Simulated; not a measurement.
# Ge2W (I4/mmm): a series of runs

Runs on Ge2W. Level: PBEsol. Tasks: band structure, single point.

All numbers are computed with an electronic-structure code; they aren't measurements. Logs are shortened: lines on timing, memory, paths and dates and some standing lists are left out, and cuts for length are marked.

## 1. The crystal as given

The structure is tetragonal, space group I4/mmm (No. 139). The conventional cell has a = 3.320 Å, b = 3.320 Å, c = 8.192 Å, α = 90.00°, β = 90.00°, γ = 90.00°. Around W (site symmetry 4/mmm) lie 10 Ge at 2.72 to 2.73 Å. Ge (site symmetry 4mm) is surrounded by 5 Ge at 2.72 to 2.73 Å and 5 W at 2.72 to 2.73 Å.

## 2. Band structure, PBEsol (strain_z_fixed_volume = 0)

input.yaml

```yaml
crystal:
  lattice:
    - [-1.66, 1.66, 4.096]
    - [1.66, -1.66, 4.096]
    - [1.66, 1.66, -4.096]
  atoms:
    - { symbol: W, position: [0.0, 0.0, 0.0] }
    - { symbol: Ge, position: [0.6667, 0.6667, 0.0] }
    - { symbol: Ge, position: [0.3333, 0.3333, 0.0] }
kpoints:
  mp_grid: { grid: [11, 11, 11] }
  band_path:
    path:
      - [0.0, 0.0, 0.0]
      - [-0.5, 0.5, 0.0]
      - [-0.5, 0.5, -0.0821232796]
      - [-0.2910616398, 0.2910616398, -0.2910616398]
      - [0.0, 0.0, 0.0]
      - [0.5, 0.5, -0.5]
      - [0.2910616398, 0.7089383602, -0.7089383602]
      - [0.0, 0.5, -0.5]
    npoints: 12
scf:
  occupations: { method: fermi_dirac, width: 0.05 }
hamiltonian:
  xc: pbesol
  pseudopotentials: { kind: all_electron, lapw: { basis_error: 0.002 } }
output:
  forces: true
  stress: true
  eigenvalues: true
```

Potentials or basis: all-electron LAPW, scalar-relativistic.

Command:

```sh
> dft run input.yaml --threads 2 --pin off --max-ram 8192MiB --backend cpu --events-out ev --progress --plain --runs-dir out
```

The program printed:

```text
Warning: RAYON_NUM_THREADS=2 ignored (pool sized by the plan → 2); use --threads N
LAPW: plane waves up to 8.031 Å⁻¹, error target 2.0e-3 eV per atom; small_component_spin mean_spin; Ge in spheres of 1.309 Å, 22 of its electrons in bands, Dirac shells []; W in spheres of 1.407 Å, 38 of its electrons in bands, Dirac shells [] (how accurate: hamiltonian.pseudopotentials.lapw.basis_error, Limitations)
Engine: dft, aarch64-unknown-linux-gnu
Pseudopotentials: kind: all_electron
Pseudopotential: W, LAPW, valence charge 38, lapw/all_electron/scalar/gaussian/W, Koelling and Harmon's equation, gaussian nucleus
Pseudopotential: Ge, LAPW, valence charge 22, lapw/all_electron/scalar/gaussian/Ge, Koelling and Harmon's equation, gaussian nucleus
Functional definition: PBEsol
  exchange = pbesol_x
  correlation = pbesol_c
Crystal: 3 atoms, lattice volume = 45.148 Å³
Basis set: ecut = 245.71862475947128 eV, 383 PW (Γ), FFT grids on a1+a3, a2+a3, a3, exchange–correlation at level 2
Bands: 50, of which v1, the nominal top of the filled ones, is band 41 counted from 1 (40 counted from 0)
Symmetry: 16 space group operations
Space group: I4/mmm (ITA 139), of the structure as read, at distance tolerance 3.6e-5 Å
k-points: 126 of 1331
Non-local potential: W, projectors of the file, none
Non-local potential: Ge, projectors of the file, none
Initial density: superposition of atomic densities (chi_scale 0.1, normalization cell, long waves kept (reshape's long-wave potential 0.00 eV rms))
Initial wavefunctions: plane waves of lowest kinetic energy (no species holds an atomic orbital)
Functional: x = pbesol(κ = 0.804, μ = 0.12345679012345678), c = pbesol(β = 0.046)
iter 1 solved again at ethr=2.35e-4 eV; its pass at ethr=1.00e-1 eV (dr2=1.92e-1 eV) is discarded
SCF iter   1: F=—  HF=-553223.963267 eV  |F-HF|=—  |Δ(HF+E_count)|=         —  Δρ=2.24e-2  dr2=1.93e-1  ethr=2.35e-4  ⟨swp⟩=2.9  Hψ=39732  notcnv=0
preconditioner: auto → Kerker (q_TF=auto, 3.014 Å⁻¹)  [metal: Δε(μ)=0.029 eV  Ē_g=27.289 eV  σ=0.050 eV  W_gap=0.15  n_scr=22 (ndim 8)  ℏωp=40.6 eV  f_vac=0.000  D(μ)=0.96/eV (n_scr^D=2)]
SCF iter   2: F=—  HF=-553223.784516 eV  |F-HF|=—  |Δ(HF+E_count)|=   1.79e-1  Δρ=1.46e-2  dr2=1.32e-1  ethr=2.35e-4  ⟨swp⟩=2.0  Hψ=19545  notcnv=0
SCF iter   3: F=—  HF=-553223.747057 eV  |F-HF|=—  |Δ(HF+E_count)|=   3.75e-2  Δρ=9.06e-3  dr2=4.20e-2  ethr=1.61e-4  ⟨swp⟩=2.0  Hψ=18637  notcnv=0
SCF iter   4: F=—  HF=-553223.735457 eV  |F-HF|=—  |Δ(HF+E_count)|=   1.16e-2  Δρ=4.21e-3  dr2=1.42e-2  ethr=5.12e-5  ⟨swp⟩=2.0  Hψ=18572  notcnv=0
SCF iter   5: F=—  HF=-553223.733735 eV  |F-HF|=—  |Δ(HF+E_count)|=         —  Δρ=1.85e-3  dr2=1.93e-3  ethr=1.73e-5  ⟨swp⟩=2.0  Hψ=18641  notcnv=0
the basis was enlarged: its passes take 48.0 KiB over the memory plan, 2 of 2 planned eigensolver slots
iter 6 solved again at ethr=2.29e-7 eV; its pass at ethr=2.35e-6 eV (dr2=1.88e-4 eV) is discarded
SCF iter   6: F=—  HF=-553223.732010 eV  |F-HF|=—  |Δ(HF+E_count)|=   1.72e-3  Δρ=5.26e-4  dr2=1.88e-4  ethr=2.29e-7  ⟨swp⟩=2.0  Hψ=31301  notcnv=0
SCF iter   7: F=—  HF=-553223.731966 eV  |F-HF|=—  |Δ(HF+E_count)|=   4.39e-5  Δρ=3.38e-4  dr2=7.19e-5  ethr=2.29e-7  ⟨swp⟩=2.0  Hψ=18540  notcnv=0
SCF iter   8: F=—  HF=-553223.731949 eV  |F-HF|=—  |Δ(HF+E_count)|=   1.70e-5  Δρ=1.13e-4  dr2=9.92e-6  ethr=8.76e-8  ⟨swp⟩=2.0  Hψ=18540  notcnv=0
SCF iter   9: F=—  HF=-553223.731947 eV  |F-HF|=—  |Δ(HF+E_count)|=   2.39e-6  Δρ=2.42e-5  dr2=3.21e-7  ethr=1.21e-8  ⟨swp⟩=2.0  Hψ=18541  notcnv=0
SCF iter  10: F=-553223.731947 eV  HF=-553223.731947 eV  |F-HF|=2.68e-9  |Δ(HF+E_count)|=   2.44e-8  Δρ=7.66e-6  dr2=2.17e-8  ethr=3.92e-10  ⟨swp⟩=2.0  Hψ=18540  notcnv=0
SCF 1 converged in 10 iterations: F = -553223.731947 eV  dr2 = 2.17e-8
NSCF: frozen V_eff on 85 k-points
SCF converged after 10 iterations
Free energy (F): -553223.731947 eV
Harris-Foulkes:  -553223.731947 eV  (|F-HF|=2.68e-9)
Internal energy: -553223.723973 eV  (E = F + TS)
E sigma→0 (E₀):  -553223.727960 eV
Entropy (-TS):   -0.007974 eV (-2.658 meV/atom)
Fermi energy:    21.377990 eV
--- Per-component energies (eV) ---
  E_band       = -3896.192628
  E_kinetic    = 608223.923555
  E_xc         = -12963.711211
  E_electrostatic = -1148483.936316  (all electrons and nuclei)
  E_smearing   = -0.007974  (= −TS)
  E_closure    = 0.000000  (closes the sum)
  E_atoms      = -553201.550224  (free atoms, spherical and without spin; not in F)
  Σ components = -553223.731947   (vs F -553223.731947, Δ=0.00e0)
  Basis errors (estimates in eV, not in F): energy 5.5e-4 per atom: plane waves 4.6e-4 (2.5e-4 summed), levels above the bands 8.7e-93, relativity 4.7e-8, radial functions 9.1e-5, core shells 1.1e-6; eigenvalues (radial functions only) 1.0e-5; not estimated: angular momenta, meshes, grids; target (lapw.basis_error) 2.0e-3; muffin-tin radii Ge 1.309 Å, W 1.407 Å
--- Forces (eV/Å), atoms counted from 1 ---
  atom   1  W     -0.00000000     0.00000000     0.00000000
  atom   2  Ge     0.00000000     0.00000000    -0.61041187
  atom   3  Ge     0.00000000     0.00000000     0.61041187
  max |Σ_I F_I| component: 1.11e-16 eV/Å
--- Stress (GPa, compression-positive) ---
       -2.269069       0.000000       0.000000
        0.000000      -2.269069      -0.000000
        0.000000      -0.000000      -1.933407
  P = ⅓ Tr σ = -2.1572 GPa (-21.572 kbar)
--- Band table (eV; the first three rows and the last of 126) ---
  k-point 0: bands = ["-211.5494", "-211.5242", "-211.5150", "-211.5050", "-211.5050", "-142.0515", "-142.0510", "-89.3668", "-89.3668", "-89.3646", "-89.3646", "-89.3584", "-89.3554", "-52.5831", "-16.8587", "-16.8171", "-16.8171", "-6.8975", "-6.8975", "-6.8770", "-6.8763", "-6.8642", "-6.8642", "-6.8516", "-3.4238", "-3.4175", "-3.3648", "-3.3632", "-3.3632", "-3.3362", "-3.3105", "-3.3092", "-3.3092", "-3.2613", "7.2320", "15.1043", "16.4858", "18.5744", "18.7713", "18.7713", "22.1357", "23.5341", "24.9336", "24.9336", "25.3332", "26.0877", "26.6199", "26.6199", "28.5866", "35.8300"]
  k-point 1: bands = ["-211.5494", "-211.5242", "-211.5150", "-211.5050", "-211.5050", "-142.0514", "-142.0510", "-89.3669", "-89.3667", "-89.3649", "-89.3646", "-89.3583", "-89.3555", "-52.5824", "-16.8564", "-16.8283", "-16.8273", "-6.8976", "-6.8976", "-6.8768", "-6.8759", "-6.8643", "-6.8642", "-6.8517", "-3.4264", "-3.4114", "-3.3702", "-3.3692", "-3.3623", "-3.3283", "-3.3205", "-3.3102", "-3.2984", "-3.2591", "7.4803", "15.3359", "16.0531", "18.2698", "18.6277", "19.3278", "21.1396", "23.0324", "24.6560", "25.0334", "25.2550", "25.7541", "27.4090", "27.8292", "30.2612", "32.9157"]
  k-point 2: bands = ["-211.5494", "-211.5242", "-211.5150", "-211.5050", "-211.5050", "-142.0514", "-142.0510", "-89.3669", "-89.3662", "-89.3655", "-89.3646", "-89.3581", "-89.3556", "-52.5804", "-16.8576", "-16.8547", "-16.8504", "-6.8981", "-6.8980", "-6.8763", "-6.8749", "-6.8646", "-6.8643", "-6.8520", "-3.4389", "-3.3980", "-3.3796", "-3.3724", "-3.3569", "-3.3268", "-3.3176", "-3.3154", "-3.2902", "-3.2517", "8.2023", "15.4301", "15.8724", "17.2138", "18.8104", "19.3576", "19.7826", "22.9240", "24.7090", "25.0900", "25.1559", "25.5185", "28.5147", "28.9309", "30.2567", "33.5112"]
  k-point 125: bands = ["-211.5494", "-211.5242", "-211.5150", "-211.5050", "-211.5050", "-142.0514", "-142.0511", "-89.3669", "-89.3669", "-89.3646", "-89.3646", "-89.3570", "-89.3568", "-52.5826", "-16.8657", "-16.8290", "-16.8161", "-6.8978", "-6.8972", "-6.8768", "-6.8759", "-6.8647", "-6.8644", "-6.8519", "-3.4505", "-3.4237", "-3.4178", "-3.4017", "-3.3942", "-3.3053", "-3.2829", "-3.2748", "-3.2675", "-3.2569", "9.1923", "10.6207", "17.9534", "18.8978", "20.3524", "20.7404", "20.8730", "21.0190", "22.4786", "24.6577", "25.6122", "28.4307", "29.4861", "29.8002", "29.9851", "32.3110"]
```

bands.tsv:

```text
# k_distance	band_0	band_1	band_2	band_3	band_4	band_5	band_6	band_7	band_8	band_9	band_10	band_11	band_12	band_13	band_14	band_15	band_16	band_17	band_18	band_19	band_20	band_21	band_22	band_23	band_24	band_25	band_26	band_27	band_28	band_29	band_30	band_31	band_32	band_33	band_34	band_35	band_36	band_37	band_38	band_39	band_40	band_41	band_42	band_43	band_44	band_45	band_46	band_47	band_48	band_49
[... 97 lines left out ...]
5.422166	-232.927434	-232.902169	-232.892947	-232.882966	-232.882966	-163.429240	-163.429150	-110.744040	-110.743960	-110.743782	-110.743676	-110.735549	-110.733978	-73.956499	-38.342369	-38.224057	-38.181866	-28.280074	-28.272678	-28.254677	-28.250885	-28.244124	-28.241521	-28.230196	-24.820746	-24.796321	-24.792625	-24.787537	-24.719347	-24.696215	-24.679031	-24.656093	-24.652246	-24.626684	-10.317419	-10.169301	-5.391752	-4.636941	-2.418707	-2.308103	-0.017463	2.271548	3.066957	3.136556	3.692169	6.210885	6.363797	6.414599	9.849090	10.413409
```

It took 42 s on 2 threads of Arm Neoverse V2, shared host; peak memory 0.75 GiB.

What came out:

```yaml
Free_energy: -553223.7319 eV
Pressure: -2.2 GPa
Largest_force: 0.610 eV/Å
Band_gap_along_the_path: none (metal or under the smearing width)
```

Forces in eV/Å, atoms in the order of the input:
```
W    0.000  0.000  0.000
Ge   0.000  0.000 -0.610
Ge   0.000  0.000  0.610
```

Stress tensor (GPa, compression positive):
```
-2.27  0.00  0.00
 0.00 -2.27  0.00
 0.00  0.00 -1.93
```

Levels at the corners of the path, in eV from the Fermi level:
```tsv
point	band 39	band 40	band 41	band 42	band 43	band 44
Γ	-2.61	-2.61	0.76	2.16	3.56	3.56
X	-4.58	-2.83	-1.31	2.49	2.55	2.55
Y	-4.44	-2.71	-1.86	1.68	2.02	2.41
S	-2.39	-2.27	0.04	1.73	3.36	3.50
Γ	-2.61	-2.61	0.76	2.16	3.56	3.56
Z	-0.78	-0.78	-0.41	-0.41	0.80	2.77
S1	-2.39	-2.27	0.04	1.73	3.36	3.50
N	-2.42	-2.31	-0.02	2.27	3.07	3.14
```

Caveat: spin-orbit coupling is left out, which moves the levels of the heavy elements; the cell's inner coordinates are idealised or old, which leaves forces on the atoms.

(Continued in part 2 of 2.)
